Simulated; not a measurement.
# LuTe3: one candidate of a structure search, part 2 of 2

Aim: relax a trial structure of LuTe3 and see where it ends.

DFT PBE, scalar-relativistic, plane waves, PAW. Earlier steps stand in the parts before.

### 4 A further run, with the input changed

The input, input.yaml:

```yaml
crystal:
  lattice:
    - [4.97710049, 0.0, 0.0]
    - [0.0, 4.97710049, 0.0]
    - [0.0, 0.0, 4.97710049]
  atoms:
    - { symbol: Lu, position: [0.0, 0.0, 0.0] }
    - { symbol: Te, position: [0.5, 0.5, 0.0] }
    - { symbol: Te, position: [0.5, 0.0, 0.5] }
    - { symbol: Te, position: [0.0, 0.5, 0.5] }
basis:
  ecutwfc: 420
kpoints:
  mp_grid: { grid: [10, 10, 10] }
hamiltonian:
  xc: pbe
scf:
  occupations: { method: methfessel_paxton, width: 1.0 }
  max_iter: 75
output:
  forces: true
  eigenvalues: true
  stress: true
relax:
  adjacent_minimum: "off"
  f_tol: 0.01
  max_steps: 80
  cell: { stress_tol: 0.05 }
```

On the command line:

```console
dft run input.yaml --threads 1 --pin off --max-ram 2560MiB --backend cpu --events-out ev --progress --plain --runs-dir out
```

Output (excerpt; [...] marks lines left out):

```text
Warning: RAYON_NUM_THREADS=1 ignored (pool sized by the plan → 1); use --threads N
[...]
band count auto-derived: 50 (N_el = 73.0; filled up to band 37; 44 by the electrons, moments and atoms)
[...]
Pseudopotentials: kind: paw
Pseudopotential: Lu, paw, valence charge 25, recommended cutoff 420 eV (normal), Lu.paw
Pseudopotential: Te, paw, valence charge 16, recommended cutoff 420 eV (normal), Te.paw
Functional definition: PBE
[...]
Crystal: 4 atoms, lattice volume = 123.290 Å³
Basis set: ecut = 420 eV, 2469 PW (Γ), exchange–correlation on 72×72×72 points (8 copies of the dense FFT grid, shifted against one another)
Bands: 50, of which v1, the nominal top of the filled ones, is band 37 counted from 1 (36 counted from 0)
Symmetry: 48 space group operations
Space group: Pm-3m (ITA 221), of the structure as read, at distance tolerance 5.0e-5 Å
k-points: 56 of 1000
[...]
  atom   4  Te     0.00000000     0.00000000    -0.00000000
[...]
--- Stress (GPa, compression-positive) ---
       -0.009473       0.000000       0.000000
       -0.000000      -0.009473       0.000000
        0.000000       0.000000      -0.009473
  P = ⅓ Tr σ = -0.0095 GPa (-0.095 kbar)
--- Band table (eV; the first three rows and the last of 56) ---
[...]
--- Relaxed structure (4 steps of the walk, 4 accepted, 1 SCFs on fresh bases) ---
  F+E_penalty+E_count = -35673.16809709 eV   max|allowed force component| = 2.925e-30 eV/Å   (the final SCF, on the basis selected at the relaxed cell)
  cell:  # Å, volume = 114.1582 Å³
    - [4.851050054571547, -3.9160575535873787e-33, -1.4123486258839729e-33]
    - [-3.145685575832485e-33, 4.851050054571547, 0.0]
    - [-1.6691392851356046e-33, 0.0, 4.851050054571547]
  atoms:
    - { symbol: Lu, position: [-1.2092444362587983e-35, 9.283470307497037e-36, 9.673955490034085e-36] }
    - { symbol: Te, position: [0.5, 0.5, -4.8369777450204106e-36] }
    - { symbol: Te, position: [0.5, -5.832085145720587e-36, 0.5] }
    - { symbol: Te, position: [-1.2092444362518323e-35, 0.5, 0.5] }
```

It took 67 s on 1 thread of Intel Xeon 6975P-C (Granite Rapids), shared host; peak memory 0.62 GiB.

### 5 Checking the result

This run ends as converged. That alone doesn't make the input a sound one.

Look at the input: scf.occupations.method is methfessel_paxton; scf.occupations.width is 1.0. 

To undo it: set scf.occupations.method to gaussian and scf.occupations.width to 0.1.

| run | ending | energy change | pressure (GPa) | gap (eV) | force (eV/Å) | cycles | time |
| --- | --- | --- | --- | --- | --- | --- | --- |
| step 3 | converged | 0 | 0.0 | 0.00 | 0.00 | - | 64 s |
| altered | converged | +0.7 meV/atom (σ→0) | 0.0 | 0.00 | 0.00 | 40 | 67 s |

Changing the smearing moves the energy by +0.7 meV/atom (σ→0 values), and the final volume goes from 113.88 to 114.16 Å³.

### 6 Relaxation repeated from the relaxed cell

The input, input.yaml:

```yaml
crystal:
  lattice:
    - [4.8471004829, 0.0, 0.0]
    - [0.0, 4.8471004829, 0.0]
    - [0.0, 0.0, 4.8471004829]
  atoms:
    - { symbol: Lu, position: [0.0, 0.0, 0.0] }
    - { symbol: Te, position: [0.5, 0.5, 0.0] }
    - { symbol: Te, position: [0.5, 0.0, 0.5] }
    - { symbol: Te, position: [0.0, 0.5, 0.5] }
basis:
  ecutwfc: 420
kpoints:
  mp_grid: { grid: [10, 10, 10] }
hamiltonian:
  xc: pbe
scf:
  occupations: { method: gaussian, width: 0.1 }
output:
  forces: true
  stress: true
  eigenvalues: true
relax:
  adjacent_minimum: "off"
  f_tol: 0.01
  max_steps: 80
  cell: { stress_tol: 0.05 }
```

On the command line:

```console
dft run input.yaml --threads 1 --pin off --max-ram 2560MiB --backend cpu --events-out ev --progress --plain --runs-dir out
```

Output (excerpt; [...] marks lines left out):

```text
Warning: RAYON_NUM_THREADS=1 ignored (pool sized by the plan → 1); use --threads N
[...]
Pseudopotentials: kind: paw
Pseudopotential: Lu, paw, valence charge 25, recommended cutoff 420 eV (normal), Lu.paw
Pseudopotential: Te, paw, valence charge 16, recommended cutoff 420 eV (normal), Te.paw
Functional definition: PBE
[...]
Crystal: 4 atoms, lattice volume = 113.880 Å³
Basis set: ecut = 420 eV, 2205 PW (Γ), exchange–correlation on 72×72×72 points (8 copies of the dense FFT grid, shifted against one another)
Bands: 44, of which v1, the nominal top of the filled ones, is band 37 counted from 1 (36 counted from 0)
Symmetry: 48 space group operations
Space group: Pm-3m (ITA 221), of the structure as read, at distance tolerance 4.8e-5 Å
k-points: 56 of 1000
[...]
SCF iter   1: F=—  HF=-35673.184991 eV  |F-HF|=—  |Δ(HF+E_count)|=         —  Δρ=1.53e-3  dr2=8.04e-3  ethr=1.77e-3  ⟨swp⟩=7.7  Hψ=10018  notcnv=0
[...]
  atom   1  Lu    -0.00000000     0.00000000     0.00000000
  atom   2  Te     0.00000000    -0.00000000     0.00000000
  atom   3  Te     0.00000000    -0.00000000    -0.00000000
  atom   4  Te     0.00000000    -0.00000000    -0.00000000
[...]
--- Stress (GPa, compression-positive) ---
       -0.010962       0.000000       0.000000
        0.000000      -0.010962       0.000000
        0.000000       0.000000      -0.010962
  P = ⅓ Tr σ = -0.0110 GPa (-0.110 kbar)
--- Band table (eV; the first three rows and the last of 56) ---
[...]
--- Relaxed structure (1 steps of the walk, 1 accepted, 1 SCFs on fresh bases) ---
  F+E_penalty+E_count = -35673.17891804 eV   max|allowed force component| = 1.430e-29 eV/Å   (the final SCF, on the basis selected at the relaxed cell)
  cell:  # Å, volume = 113.8796 Å³
    - [4.8471004829, 0.0, 0.0]
    - [0.0, 4.8471004829, 0.0]
    - [0.0, 0.0, 4.8471004829]
  atoms:
    - { symbol: Lu, position: [0.0, 0.0, 0.0] }
    - { symbol: Te, position: [0.5, 0.5, 0.0] }
    - { symbol: Te, position: [0.5, 0.0, 0.5] }
    - { symbol: Te, position: [0.0, 0.5, 0.5] }
```

Wall time 21 s (1 thread of Intel Xeon 6975P-C (Granite Rapids), shared host); peak memory 0.59 GiB.

Step by step:

```csv
step,E - E(step 1) (eV/cell),largest force component (eV/Å),pressure (GPa),volume (Å³)
1,0.0000,0.0000,-0.01,113.88
2,0.0000,0.0000,-0.01,113.88
```

Step 1 is the start. Step 2 repeats the geometry before it on a plane-wave basis chosen anew for that cell, so its energy need not be comparable with the rows above.

|  | before | after | change |
| --- | --- | --- | --- |
| a (Å) | 4.847 | 4.847 | 0.0 % |
| b (Å) | 4.847 | 4.847 | 0.0 % |
| c (Å) | 4.847 | 4.847 | 0.0 % |
| volume (Å³/atom) | 28.47 | 28.47 | 0.0 % |
| shortest distance (Å) | 3.427 | 3.427 | 0.0 % |
| space group (0.01 Å) | Pm-3m | Pm-3m | same |

The run keeps the 48 symmetry operations of the start, so it could not have lowered the symmetry.

### 7 Changed: starting moments, mp_grid.grid [8, 8, 8], spin_polarized true

The input, input.yaml:

```yaml
crystal:
  lattice:
    - [4.8471004829, 0.0, 0.0]
    - [0.0, 4.8471004829, 0.0]
    - [0.0, 0.0, 4.8471004829]
  atoms:
    - { symbol: Lu, position: [0.0, 0.0, 0.0], spin: 1.0 }
    - { symbol: Te, position: [0.5, 0.5, 0.0], spin: 3.0 }
    - { symbol: Te, position: [0.5, 0.0, 0.5], spin: 3.0 }
    - { symbol: Te, position: [0.0, 0.5, 0.5], spin: 2.0 }
basis:
  ecutwfc: 420
kpoints:
  mp_grid: { grid: [8, 8, 8] }
hamiltonian:
  xc: pbe
scf:
  occupations: { method: gaussian, width: 0.1 }
output:
  forces: true
  eigenvalues: true
  stress: true
magnetization:
  spin_polarized: true
```

On the command line:

```console
dft run input.yaml --threads 1 --pin off --max-ram 2560MiB --backend cpu --events-out ev --progress --plain --runs-dir out
```

Output (excerpt; [...] marks lines left out):

```text
Warning: where an SCF of this run starts from atoms to list the orders of its open shells, Te (sites 1, 2, from 0) starts with 2.00 μB on its 5p shell, in the place of the 3.00 μB that the deck gives it: its open shells can hold no more by Hund's first rule. To start from spheres of the [...]
Warning: RAYON_NUM_THREADS=1 ignored (pool sized by the plan → 1); use --threads N
[...]
Pseudopotentials: kind: paw
Pseudopotential: Lu, paw, valence charge 25, recommended cutoff 420 eV (normal), Lu.paw
Pseudopotential: Te, paw, valence charge 16, recommended cutoff 420 eV (normal), Te.paw
Functional definition: PBE
[...]
Crystal: 4 atoms, lattice volume = 113.880 Å³
Basis set: ecut = 420 eV, 2205 PW (Γ), exchange–correlation on 72×72×72 points (8 copies of the dense FFT grid, shifted against one another)
Bands: 50, of which v1, the nominal top of the filled ones, is band 37 counted from 1 (36 counted from 0)
Symmetry: 16 space group operations
Space group: P4/mmm (ITA 123), of the structure as read, at distance tolerance 4.8e-5 Å
Magnetic group: BNS 123.339 (UNI 999), of the structure as read, at distance tolerance 4.8e-5 Å
k-points: 75 of 512
[...]
WARN: the starting moments were not kept: the SCF closed with an absolute magnetisation of 1.7e-5 μB, where they sum to 9 μB in size (4 sites). That is at most 0.1 of that sum. Measured as dr2_m measures the in/out step, that magnetisation stands 1.2e-11 eV from none, at or under the [...]
SCF converged after 13 iterations
Magnetization: -0.0000 μB (36.5000 up, 36.5000 down)
Absolute magnetization: 0.0000 μB (∫|ρ↑−ρ↓|, with the PAW one-centre terms)
Spin contamination: 0.0000 ħ² per cell (⟨S²⟩ above its minimum at these occupations)
Per-site moments (μB) at R_I (Å): [(-6.847519758827153e-6, 1.4138097684773614), (-3.66512691884614e-7, 1.4138097684773614), (-3.6651269187394815e-7, 1.4138097684773614), (-3.8700623791369214e-7, 1.4138097684773614)]
Free energy (F): -35673.180312 eV
[...]
E sigma→0 (E₀):  -35673.170704 eV
Entropy (-TS):   -0.019216 eV (-4.804 meV/atom)
Fermi energy:    12.581746 eV
[...]
--- Forces (eV/Å), atoms counted from 1 ---
  atom   1  Lu     0.00000000     0.00000000     0.00000000
  atom   2  Te     0.00000000    -0.00000000     0.00000000
  atom   3  Te    -0.00000000     0.00000000     0.00000000
  atom   4  Te     0.00000000     0.00000000     0.00000000
[...]
--- Stress (GPa, compression-positive) ---
       -0.039186      -0.000000       0.000000
       -0.000000      -0.039191       0.000000
        0.000000       0.000000      -0.039191
  P = ⅓ Tr σ = -0.0392 GPa (-0.392 kbar)
--- Band table (eV; the first three rows and the last of 150) ---
[...]
```

Wall time 41 s (1 thread of Intel Xeon 6975P-C (Granite Rapids), shared host); peak memory 0.87 GiB.

| run | ending | energy change | pressure (GPa) | gap (eV) | force (eV/Å) | cycles | time |
| --- | --- | --- | --- | --- | --- | --- | --- |
| step 6 | converged | 0 | 0.0 | 0.00 | 0.00 | - | 21 s |
| variant | converged | -0.3 meV/atom | 0.0 | 0.00 | 0.00 | 13 | 41 s |

With the changed spin polarisation and k-point mesh the energy stays within 0.5 meV/atom: no moment survives, so both runs end on the same non-magnetic state.

### 8 What came out

The summary covers parts 1 to 2. Changes of volume or cell count from the first structure of part 1.

```
                              quantity                                                                      value
symmetry at the end (tolerance 0.05 Å)                                                space group Pm-3m (No. 221)
                     conventional cell  a = 4.847 Å, b = 4.847 Å, c = 4.847 Å, α = 90.00°, β = 90.00°, γ = 90.00°
                                volume                                                              28.47 Å³/atom
              energy over the elements                                                              -0.22 eV/atom
                       gap on the mesh                                                               none (metal)
```

In words: The space group Pm-3m (No. 221) is kept, and the volume per atom shrinks by 7.6 % from the first guess. It lies below the elements, which doesn't yet make it stable: competing phases were not computed in this session. No finished test with a distortion of lower symmetry is shown, so the end may be a saddle point. The runs treat Lu, Te without spin-orbit coupling.
